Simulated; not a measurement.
# B2GeH (doublet): PBE, r2SCAN, PBE0, B3LYP, wB97M-V, B2PLYP, RPA-PBE over vertical spin and charge gaps, cc-pVTZ, part 2 of 3

Gaussian basis; cc-pVTZ, all electrons in the functionals, frozen cores in the correlation of double hybrids and RPA. Earlier steps stand in the parts before.

### 15 B3LYP, charge 0, quartet

File in.yaml:

```yaml
crystal:
  periodic: [false, false, false]
  atoms:
    - {symbol: B, position_ang: [0.000000, -1.029260, 1.071367]}
    - {symbol: B, position_ang: [0.000000, 0.408908, 1.666092]}
    - {symbol: Ge, position_ang: [0.000000, 0.074225, -0.441263]}
    - {symbol: H, position_ang: [0.000000, 1.304568, 2.439302]}
basis:
  gaussian: {orbitals: cc-pVTZ}
magnetization: {spin_polarized: true, initial_magnetization: 3}
hamiltonian: {xc: {name: B3LYP}}
```

Run with:

```bash
dft run in.yaml --threads 2 --pin off --events-out ev --progress --plain --max-ram 24576MiB --backend cuda --devices 0, --max-vram 18GiB
```

Log, cut to the lines that bear on the results:

```text
Functional definition: B3LYP
  name "B3LYP"
  cite "Stephens, Devlin, Chabalowski & Frisch, J. Phys. Chem. 98, 11623 (1994) doi:10.1021/j100096a001"
  cite "Becke, Phys. Rev. A 38, 3098 (1988) doi:10.1103/PhysRevA.38.3098"
  cite "Lee, Yang & Parr, Phys. Rev. B 37, 785 (1988) doi:10.1103/PhysRevB.37.785"
  cite "Vosko, Wilk & Nusair, Can. J. Phys. 58, 1200 (1980) doi:10.1139/p80-159"
[...]
898 factors; their error is unknown
[...]
mean field -57883.75928774 eV, -2127.1889188034 hartree, gradient 9.9e-6 eV, S^2 3.758281; 11 other end points of the search recorded, 0 dependent functions left out
reference -57883.75948662 eV, -2127.1889261120 hartree; 23, 20 occupied and 94, 97 virtual orbitals, 898 factors
Total energy: -57883.75948662 eV, -2127.1889261120 hartree
```

It took 5.5 s on 1 × H100 (card shared with other runs) with 2 threads of AMD EPYC 7R13, shared host; peak host memory 0.8 GiB.

From the report: ⟨S²⟩ of the determinant 3.758 (pure quartet: 3.75).

From charge 0, doublet: +48.4 kcal/mol.

### 16 B3LYP, charge 1, singlet

Changes to in.yaml since step 15:

```diff
@@ -9,3 +9,4 @@
   gaussian: {orbitals: cc-pVTZ}
-magnetization: {spin_polarized: true, initial_magnetization: 3}
+total_charge: 1
+magnetization: {spin_polarized: true, initial_magnetization: 0}
 hamiltonian: {xc: {name: B3LYP}}
```

Run with:

```bash
dft run in.yaml --threads 1 --pin off --events-out ev --progress --plain --max-ram 4096MiB --backend cpu
```

Log, cut to the lines that bear on the results:

```text
Functional definition: B3LYP
  name "B3LYP"
  cite "Stephens, Devlin, Chabalowski & Frisch, J. Phys. Chem. 98, 11623 (1994) doi:10.1021/j100096a001"
  cite "Becke, Phys. Rev. A 38, 3098 (1988) doi:10.1103/PhysRevA.38.3098"
  cite "Lee, Yang & Parr, Phys. Rev. B 37, 785 (1988) doi:10.1103/PhysRevB.37.785"
  cite "Vosko, Wilk & Nusair, Can. J. Phys. 58, 1200 (1980) doi:10.1139/p80-159"
[...]
898 factors; their error is unknown
[...]
mean field -57876.78747845 eV, -2126.9327095375 hartree, gradient 6.9e-6 eV, S^2 0.842220; 12 other end points of the search recorded, 0 dependent functions left out
reference -57876.78768416 eV, -2126.9327170973 hartree; 21, 21 occupied and 96, 96 virtual orbitals, 898 factors
Total energy: -57876.78768416 eV, -2126.9327170973 hartree
```

Run time: 34 s. Hardware: 1 thread of AMD EPYC 7R13, shared host; peak memory 0.42 GiB.

From the report: ⟨S²⟩ of the determinant 0.842 (pure singlet: 0.00). The determinant is far from a pure spin state, so its energy mixes those of several spin states (harmless only where they are near-degenerate, as at dissociation).

From charge 0, doublet: +209.2 kcal/mol.

### 17 B3LYP, charge 1, triplet

Changes to in.yaml since step 16:

```diff
@@ -10,3 +10,3 @@
 total_charge: 1
-magnetization: {spin_polarized: true, initial_magnetization: 0}
+magnetization: {spin_polarized: true, initial_magnetization: 2}
 hamiltonian: {xc: {name: B3LYP}}
```

Run with:

```bash
dft run in.yaml --threads 2 --pin off --events-out ev --progress --plain --max-ram 24576MiB --backend cuda --devices 0, --max-vram 18GiB
```

Log, cut to the lines that bear on the results:

```text
Functional definition: B3LYP
  name "B3LYP"
  cite "Stephens, Devlin, Chabalowski & Frisch, J. Phys. Chem. 98, 11623 (1994) doi:10.1021/j100096a001"
  cite "Becke, Phys. Rev. A 38, 3098 (1988) doi:10.1103/PhysRevA.38.3098"
  cite "Lee, Yang & Parr, Phys. Rev. B 37, 785 (1988) doi:10.1103/PhysRevB.37.785"
  cite "Vosko, Wilk & Nusair, Can. J. Phys. 58, 1200 (1980) doi:10.1139/p80-159"
[...]
898 factors; their error is unknown
[...]
mean field -57876.83217007 eV, -2126.9343519241 hartree, gradient 2.4e-5 eV, S^2 2.004824; 5 other end points of the search recorded, 0 dependent functions left out
reference -57876.83237711 eV, -2126.9343595329 hartree; 22, 20 occupied and 95, 97 virtual orbitals, 898 factors
Total energy: -57876.83237711 eV, -2126.9343595329 hartree
```

Wall time 8.5 s (1 × H100 (card shared with other runs) with 2 threads of AMD EPYC 7R13, shared host); peak host memory 0.79 GiB.

From the report: ⟨S²⟩ of the determinant 2.005 (pure triplet: 2.00).

From charge 0, doublet: +208.2 kcal/mol.

### 18 wB97M-V, charge 0, doublet

Changes to in.yaml since step 17:

```diff
@@ -9,4 +9,4 @@
   gaussian: {orbitals: cc-pVTZ}
-total_charge: 1
-magnetization: {spin_polarized: true, initial_magnetization: 2}
-hamiltonian: {xc: {name: B3LYP}}
+magnetization: {spin_polarized: true, initial_magnetization: 1}
+hamiltonian: {xc: {name: wB97M-V}}
+output: {orbitals: {seedname: orbitals}}
```

Same command.

Log, cut to the lines that bear on the results:

```text
Functional definition: wB97M-V
  name "wB97M-V"
  cite "Mardirossian & Head-Gordon, J. Chem. Phys. 144, 214110 (2016) doi:10.1063/1.4952647"
  cite "Becke, J. Chem. Phys. 107, 8554 (1997) doi:10.1063/1.475007"
  cite "Vydrov & Van Voorhis, J. Chem. Phys. 133, 244103 (2010) doi:10.1063/1.3521275"
  # Of w^i u^j: cxij and so on, Table III.
[...]
  gx(w, u) = 1 - cx + cx01*u + cx10*w
[...]
      + integral(e_c_pw_mod_opposite_spin*gos(b97_w_opposite, b97_u_opposite)) + vv10(b, c)
891 factors; their error is unknown
170 factors; integrals over basis functions are off by at most 3.5e-5 eV
[...]
mean field -57880.50015913 eV, -2127.0691480360 hartree, gradient 1.9e-5 eV, S^2 0.756456; 5 other end points of the search recorded, 0 dependent functions left out
reference -57880.50019596 eV, -2127.0691493893 hartree; 22, 21 occupied and 95, 96 virtual orbitals, 891 factors
Total energy: -57880.50019596 eV, -2127.0691493893 hartree
```

Wall time 7 s (1 × H100 (card shared with other runs) with 2 threads of AMD EPYC 7R13, shared host); peak host memory 0.89 GiB.

From the report: ⟨S²⟩ of the determinant 0.756 (pure doublet: 0.75).

### 19 wB97M-V, charge 0, quartet

Changes to in.yaml since step 18:

```diff
@@ -9,4 +9,4 @@
   gaussian: {orbitals: cc-pVTZ}
-magnetization: {spin_polarized: true, initial_magnetization: 1}
+magnetization: {spin_polarized: true, initial_magnetization: 3}
 hamiltonian: {xc: {name: wB97M-V}}
-output: {orbitals: {seedname: orbitals}}
+output: {forces: true, orbitals: {seedname: orbitals}}
```

The command is unchanged.

Log:

```text
Functional definition: wB97M-V
  name "wB97M-V"
  cite "Mardirossian & Head-Gordon, J. Chem. Phys. 144, 214110 (2016) doi:10.1063/1.4952647"
  cite "Becke, J. Chem. Phys. 107, 8554 (1997) doi:10.1063/1.475007"
  cite "Vydrov & Van Voorhis, J. Chem. Phys. 133, 244103 (2010) doi:10.1063/1.3521275"
  # Of w^i u^j: cxij and so on, Table III.
  parameter omega = 0.3/bohr
  parameter cx = 0.15
  parameter cx01 = 1.007
  parameter cx10 = 0.259
  parameter css00 = 0.443
  parameter css04 = -1.437
  parameter css10 = -4.535
  parameter css20 = -3.390
  parameter css43 = 4.278
  parameter cos00 = 1.000
  parameter cos10 = 1.358
  parameter cos20 = 2.924
  parameter cos21 = -8.812
  parameter cos60 = -1.390
  parameter cos61 = 9.142
  parameter b = 6.0
  parameter c = 0.01
  gx(w, u) = 1 - cx + cx01*u + cx10*w
  gss(w, u) = css00 + css04*u^4 + css10*w + css20*w^2 + css43*w^4*u^3
  gos(w, u) = cos00 + cos10*w + (cos20 + cos21*u)*w^2 + (cos60 + cos61*u)*w^6
  exchange = spin_sum(e_x_unif_sr(omega)*gx(b97_w, b97_u_x)) + cx*exact_x_sr(omega) + exact_x_lr(omega)
  correlation = spin_sum(e_c_pw_mod_same_spin*gss(b97_w, b97_u_same))
      + integral(e_c_pw_mod_opposite_spin*gos(b97_w_opposite, b97_u_opposite)) + vv10(b, c)
891 factors; their error is unknown
170 factors; integrals over basis functions are off by at most 3.5e-5 eV
mean field evaluation 1: about -57875.8189 eV, gradient 2.0e1 eV
mean field evaluation 2: about -57876.1992 eV, gradient 1.8e1 eV
mean field evaluation 4: about -57878.2843 eV, gradient 1.0e0 eV
mean field evaluation 8: about -57878.3062 eV, gradient 9.0e-2 eV
mean field evaluation 16: about -57878.4223 eV, gradient 3.6e-3 eV
mean field evaluation 32: about -57878.4223 eV, gradient 7.6e-6 eV
mean field -57878.42232683 eV, -2126.9927891072 hartree, gradient 7.6e-6 eV, S^2 3.756178; 5 other end points of the search recorded, 0 dependent functions left out
the calculation of the forces begins
reference -57878.42236313 eV, -2126.9927904413 hartree; 23, 20 occupied and 94, 97 virtual orbitals, 891 factors
Total energy: -57878.42236313 eV, -2126.9927904413 hartree
Atom 0 at     0.000000    -1.029260     1.071367 Å, force    -0.000000    -4.614828     1.638793 eV/Å
Atom 1 at     0.000000     0.408908     1.666092 Å, force     0.000000     3.014980    -0.055087 eV/Å
Atom 2 at     0.000000     0.074225    -0.441263 Å, force     0.000000     1.968421    -1.696053 eV/Å
Atom 3 at     0.000000     1.304568     2.439302 Å, force    -0.000000    -0.368573     0.112348 eV/Å
Dipole moment:    -0.000000     0.301598    -0.162995 e Å
```

It took 5.5 s on 1 × H100 (card shared with other runs) with 2 threads of AMD EPYC 7R13, shared host; peak host memory 0.9 GiB.

From the report: ⟨S²⟩ of the determinant 3.756 (pure quartet: 3.75).

From charge 0, doublet: +47.9 kcal/mol.

### 20 wB97M-V, charge 1, singlet

Changes to in.yaml since step 19:

```diff
@@ -9,4 +9,5 @@
   gaussian: {orbitals: cc-pVTZ}
-magnetization: {spin_polarized: true, initial_magnetization: 3}
+total_charge: 1
+magnetization: {spin_polarized: true, initial_magnetization: 0}
 hamiltonian: {xc: {name: wB97M-V}}
-output: {forces: true, orbitals: {seedname: orbitals}}
+output: {orbitals: {seedname: orbitals}}
```

Run with:

```bash
dft run in.yaml --threads 1 --pin off --events-out ev --progress --plain --max-ram 4096MiB --backend cpu
```

Log, cut to the lines that bear on the results:

```text
Functional definition: wB97M-V
  name "wB97M-V"
  cite "Mardirossian & Head-Gordon, J. Chem. Phys. 144, 214110 (2016) doi:10.1063/1.4952647"
  cite "Becke, J. Chem. Phys. 107, 8554 (1997) doi:10.1063/1.475007"
  cite "Vydrov & Van Voorhis, J. Chem. Phys. 133, 244103 (2010) doi:10.1063/1.3521275"
  # Of w^i u^j: cxij and so on, Table III.
[...]
  gx(w, u) = 1 - cx + cx01*u + cx10*w
[...]
      + integral(e_c_pw_mod_opposite_spin*gos(b97_w_opposite, b97_u_opposite)) + vv10(b, c)
891 factors; their error is unknown
170 factors; integrals over basis functions are off by at most 3.5e-5 eV
[...]
mean field -57871.41435364 eV, -2126.7352508426 hartree, gradient 5.8e-6 eV, S^2 0.798373; 12 other end points of the search recorded, 0 dependent functions left out
reference -57871.41439358 eV, -2126.7352523104 hartree; 21, 21 occupied and 96, 96 virtual orbitals, 891 factors
Total energy: -57871.41439358 eV, -2126.7352523104 hartree
```

Wall time 2 min (1 thread of AMD EPYC 7R13, shared host); peak memory 0.53 GiB.

From the report: ⟨S²⟩ of the determinant 0.798 (pure singlet: 0.00). The determinant is far from a pure spin state, so its energy mixes those of several spin states (harmless only where they are near-degenerate, as at dissociation).

From charge 0, doublet: +209.5 kcal/mol.

### 21 wB97M-V, charge 1, triplet

Changes to in.yaml since step 20:

```diff
@@ -10,4 +10,4 @@
 total_charge: 1
-magnetization: {spin_polarized: true, initial_magnetization: 0}
+magnetization: {spin_polarized: true, initial_magnetization: 2}
 hamiltonian: {xc: {name: wB97M-V}}
-output: {orbitals: {seedname: orbitals}}
+output: {forces: true, orbitals: {seedname: orbitals}}
```

Run with:

```bash
dft run in.yaml --threads 2 --pin off --events-out ev --progress --plain --max-ram 24576MiB --backend cuda --devices 0, --max-vram 18GiB
```

Log:

```text
Functional definition: wB97M-V
  name "wB97M-V"
  cite "Mardirossian & Head-Gordon, J. Chem. Phys. 144, 214110 (2016) doi:10.1063/1.4952647"
  cite "Becke, J. Chem. Phys. 107, 8554 (1997) doi:10.1063/1.475007"
  cite "Vydrov & Van Voorhis, J. Chem. Phys. 133, 244103 (2010) doi:10.1063/1.3521275"
  # Of w^i u^j: cxij and so on, Table III.
  parameter omega = 0.3/bohr
  parameter cx = 0.15
  parameter cx01 = 1.007
  parameter cx10 = 0.259
  parameter css00 = 0.443
  parameter css04 = -1.437
  parameter css10 = -4.535
  parameter css20 = -3.390
  parameter css43 = 4.278
  parameter cos00 = 1.000
  parameter cos10 = 1.358
  parameter cos20 = 2.924
  parameter cos21 = -8.812
  parameter cos60 = -1.390
  parameter cos61 = 9.142
  parameter b = 6.0
  parameter c = 0.01
  gx(w, u) = 1 - cx + cx01*u + cx10*w
  gss(w, u) = css00 + css04*u^4 + css10*w + css20*w^2 + css43*w^4*u^3
  gos(w, u) = cos00 + cos10*w + (cos20 + cos21*u)*w^2 + (cos60 + cos61*u)*w^6
  exchange = spin_sum(e_x_unif_sr(omega)*gx(b97_w, b97_u_x)) + cx*exact_x_sr(omega) + exact_x_lr(omega)
  correlation = spin_sum(e_c_pw_mod_same_spin*gss(b97_w, b97_u_same))
      + integral(e_c_pw_mod_opposite_spin*gos(b97_w_opposite, b97_u_opposite)) + vv10(b, c)
891 factors; their error is unknown
170 factors; integrals over basis functions are off by at most 3.5e-5 eV
mean field evaluation 1: about -57867.7122 eV, gradient 2.4e1 eV
mean field evaluation 2: about -57868.6826 eV, gradient 2.1e1 eV
mean field evaluation 4: about -57871.4798 eV, gradient 1.3e0 eV
mean field evaluation 8: about -57871.4951 eV, gradient 9.1e-2 eV
mean field evaluation 16: about -57871.6104 eV, gradient 4.1e-3 eV
mean field evaluation 32: about -57871.1730 eV, gradient 3.1e0 eV
mean field -57871.61043848 eV, -2126.7424568278 hartree, gradient 4.0e-5 eV, S^2 2.008272; 3 other end points of the search recorded, 0 dependent functions left out
the calculation of the forces begins
reference -57871.61047811 eV, -2126.7424582842 hartree; 22, 20 occupied and 95, 97 virtual orbitals, 891 factors
Total energy: -57871.61047811 eV, -2126.7424582842 hartree
Atom 0 at     0.000000    -1.029260     1.071367 Å, force    -0.000000    -1.688943     0.512944 eV/Å
Atom 1 at     0.000000     0.408908     1.666092 Å, force     0.000000     1.465809     2.176011 eV/Å
Atom 2 at     0.000000     0.074225    -0.441263 Å, force     0.000000     0.460163    -2.436359 eV/Å
Atom 3 at     0.000000     1.304568     2.439302 Å, force    -0.000000    -0.237029    -0.252597 eV/Å
Dipole moment:    -0.000000     0.043575     0.332286 e Å
```

Run time: 17 s. Hardware: 1 × H100 (card shared with other runs) with 2 threads of AMD EPYC 7R13, shared host; peak host memory 0.89 GiB.

From the report: ⟨S²⟩ of the determinant 2.008 (pure triplet: 2.00).

From charge 0, doublet: +205.0 kcal/mol.

### 22 B2PLYP, charge 0, doublet

Changes to in.yaml since step 21:

```diff
@@ -9,5 +9,4 @@
   gaussian: {orbitals: cc-pVTZ}
-total_charge: 1
-magnetization: {spin_polarized: true, initial_magnetization: 2}
-hamiltonian: {xc: {name: wB97M-V}}
-output: {forces: true, orbitals: {seedname: orbitals}}
+magnetization: {spin_polarized: true, initial_magnetization: 1}
+hamiltonian: {xc: {name: B2PLYP}}
+correlation: {electrons: outside_noble_gas}
```

Launched as before.

Log, cut to the lines that bear on the results:

```text
Functional definition: B2PLYP
  name "B2PLYP"
  cite "Grimme, J. Chem. Phys. 124, 034108 (2006) doi:10.1063/1.2148954"
  cite "Becke, Phys. Rev. A 38, 3098 (1988) doi:10.1103/PhysRevA.38.3098"
  cite "Lee, Yang & Parr, Phys. Rev. B 37, 785 (1988) doi:10.1103/PhysRevB.37.785"
[...]
719 factors; integrals over basis functions are off by at most 1.2e-3 eV
[...]
mean field -57869.07382762 eV, -2126.6492380980 hartree, gradient 6.4e-6 eV, S^2 0.779611; 6 other end points of the search recorded, 0 dependent functions left out
16 core orbitals not correlated: weight in the atoms' cores, before any rotation towards them, 0.999 or more for the frozen orbitals, at most 0.001 for the correlated occupied ones
reference -57869.07395394 eV, -2126.6492427402 hartree; 6, 5 occupied and 95, 96 virtual orbitals, 719 factors
second order -10.12047427 eV of doubles, -0.00000000 eV of singles
Total energy: -57871.80648199 eV, -2126.7496612939 hartree
```

Wall time 7 s (1 × H100 (card shared with other runs) with 2 threads of AMD EPYC 7R13, shared host); peak host memory 0.78 GiB.

From the report: ⟨S²⟩ of the determinant 0.780 (pure doublet: 0.75).

### 23 B2PLYP, charge 0, quartet

Changes to in.yaml since step 22:

```diff
@@ -9,3 +9,3 @@
   gaussian: {orbitals: cc-pVTZ}
-magnetization: {spin_polarized: true, initial_magnetization: 1}
+magnetization: {spin_polarized: true, initial_magnetization: 3}
 hamiltonian: {xc: {name: B2PLYP}}
```

Launched as before.

Log, cut to the lines that bear on the results:

```text
Functional definition: B2PLYP
  name "B2PLYP"
  cite "Grimme, J. Chem. Phys. 124, 034108 (2006) doi:10.1063/1.2148954"
  cite "Becke, Phys. Rev. A 38, 3098 (1988) doi:10.1103/PhysRevA.38.3098"
  cite "Lee, Yang & Parr, Phys. Rev. B 37, 785 (1988) doi:10.1103/PhysRevB.37.785"
[...]
719 factors; integrals over basis functions are off by at most 1.2e-3 eV
[...]
mean field -57867.31827994 eV, -2126.5847229107 hartree, gradient 3.5e-6 eV, S^2 3.771196; 8 other end points of the search recorded, 0 dependent functions left out
16 core orbitals not correlated: weight in the atoms' cores, before any rotation towards them, 0.999 or more for the frozen orbitals, at most 0.001 for the correlated occupied ones
reference -57867.31840609 eV, -2126.5847275468 hartree; 7, 4 occupied and 94, 97 virtual orbitals, 719 factors
second order -8.40580286 eV of doubles, -0.00000000 eV of singles
Total energy: -57869.58797287 eV, -2126.6681325873 hartree
```

Run time: 4.6 s. Hardware: 1 × H100 (card shared with other runs) with 2 threads of AMD EPYC 7R13, shared host; peak host memory 0.78 GiB.

From the report: ⟨S²⟩ of the determinant 3.771 (pure quartet: 3.75).

From charge 0, doublet: +51.2 kcal/mol.

### 24 B2PLYP, charge 1, singlet

Changes to in.yaml since step 23:

```diff
@@ -9,3 +9,4 @@
   gaussian: {orbitals: cc-pVTZ}
-magnetization: {spin_polarized: true, initial_magnetization: 3}
+total_charge: 1
+magnetization: {spin_polarized: true, initial_magnetization: 0}
 hamiltonian: {xc: {name: B2PLYP}}
```

Run with:

```bash
dft run in.yaml --threads 1 --pin off --events-out ev --progress --plain --max-ram 4096MiB --backend cpu
```

Log, cut to the lines that bear on the results:

```text
Functional definition: B2PLYP
  name "B2PLYP"
  cite "Grimme, J. Chem. Phys. 124, 034108 (2006) doi:10.1063/1.2148954"
  cite "Becke, Phys. Rev. A 38, 3098 (1988) doi:10.1103/PhysRevA.38.3098"
  cite "Lee, Yang & Parr, Phys. Rev. B 37, 785 (1988) doi:10.1103/PhysRevB.37.785"
[...]
719 factors; integrals over basis functions are off by at most 1.2e-3 eV
[...]
mean field -57860.45127044 eV, -2126.3323649663 hartree, gradient 2.1e-6 eV, S^2 1.034893; 14 other end points of the search recorded, 0 dependent functions left out
16 core orbitals not correlated: weight in the atoms' cores, before any rotation towards them, 0.999 or more for the frozen orbitals, at most 0.001 for the correlated occupied ones
reference -57860.45140099 eV, -2126.3323697639 hartree; 5, 5 occupied and 96, 96 virtual orbitals, 719 factors
second order -8.01194303 eV of doubles, -0.00000000 eV of singles
Total energy: -57862.61462561 eV, -2126.4118668024 hartree
```

It took 67 s on 1 thread of AMD EPYC 7R13, shared host; peak memory 0.37 GiB.

From the report: ⟨S²⟩ of the determinant 1.035 (pure singlet: 0.00). The determinant is far from a pure spin state, so its energy mixes those of several spin states (harmless only where they are near-degenerate, as at dissociation).

From charge 0, doublet: +212.0 kcal/mol.

### 25 B2PLYP, charge 1, triplet

Changes to in.yaml since step 24:

```diff
@@ -10,3 +10,3 @@
 total_charge: 1
-magnetization: {spin_polarized: true, initial_magnetization: 0}
+magnetization: {spin_polarized: true, initial_magnetization: 2}
 hamiltonian: {xc: {name: B2PLYP}}
```

Run with:

```bash
dft run in.yaml --threads 2 --pin off --events-out ev --progress --plain --max-ram 24576MiB --backend cuda --devices 0, --max-vram 18GiB
```

Log, cut to the lines that bear on the results:

```text
Functional definition: B2PLYP
  name "B2PLYP"
  cite "Grimme, J. Chem. Phys. 124, 034108 (2006) doi:10.1063/1.2148954"
  cite "Becke, Phys. Rev. A 38, 3098 (1988) doi:10.1103/PhysRevA.38.3098"
  cite "Lee, Yang & Parr, Phys. Rev. B 37, 785 (1988) doi:10.1103/PhysRevB.37.785"
[...]
719 factors; integrals over basis functions are off by at most 1.2e-3 eV
[...]
mean field -57860.57641694 eV, -2126.3369640153 hartree, gradient 4.2e-6 eV, S^2 2.011732; 6 other end points of the search recorded, 0 dependent functions left out
16 core orbitals not correlated: weight in the atoms' cores, before any rotation towards them, 0.999 or more for the frozen orbitals, at most 0.001 for the correlated occupied ones
reference -57860.57654786 eV, -2126.3369688263 hartree; 6, 4 occupied and 95, 97 virtual orbitals, 719 factors
second order -8.12286602 eV of doubles, -0.00000000 eV of singles
Total energy: -57862.76972168 eV, -2126.4175664778 hartree
```

Wall time 10 s (1 × H100 (card shared with other runs) with 2 threads of AMD EPYC 7R13, shared host); peak host memory 0.78 GiB.

From the report: ⟨S²⟩ of the determinant 2.012 (pure triplet: 2.00).

From charge 0, doublet: +208.4 kcal/mol.

### 26 RPA-PBE, charge 0, doublet

Changes to in.yaml since step 25:

```diff
@@ -9,5 +9,4 @@
   gaussian: {orbitals: cc-pVTZ}
-total_charge: 1
-magnetization: {spin_polarized: true, initial_magnetization: 2}
-hamiltonian: {xc: {name: B2PLYP}}
-correlation: {electrons: outside_noble_gas}
+magnetization: {spin_polarized: true, initial_magnetization: 1}
+hamiltonian: {xc: {name: PBE}}
+correlation: {method: rpa, electrons: outside_noble_gas}
```

The command is unchanged.

Log, cut to the lines that bear on the results:

```text
Functional definition: PBE
  name "PBE"
  cite "Perdew, Burke & Ernzerhof, Phys. Rev. Lett. 77, 3865 (1996) doi:10.1103/PhysRevLett.77.3865"
  parent pbe
[...]
719 factors; integrals over basis functions are off by at most 1.2e-3 eV
[...]
mean field -57873.78556377 eV, -2126.8223912078 hartree, gradient 5.1e-6 eV, S^2 0.754070; 8 other end points of the search recorded, 0 dependent functions left out
16 core orbitals not correlated: weight in the atoms' cores, before any rotation towards them, 0.997 or more for the frozen orbitals, at most 0.002 for the correlated occupied ones
reference -57828.99937203 eV, -2125.1765290186 hartree; 6, 5 occupied and 95, 96 virtual orbitals, 719 factors
Total energy: -57842.86398616 eV, -2125.6860441898 hartree
```

Wall time 9.5 s (1 × H100 (card shared with other runs) with 2 threads of AMD EPYC 7R13, shared host); peak host memory 0.86 GiB.

From the report: ⟨S²⟩ of the determinant 0.754 (pure doublet: 0.75).

[end of part 2 of 3]
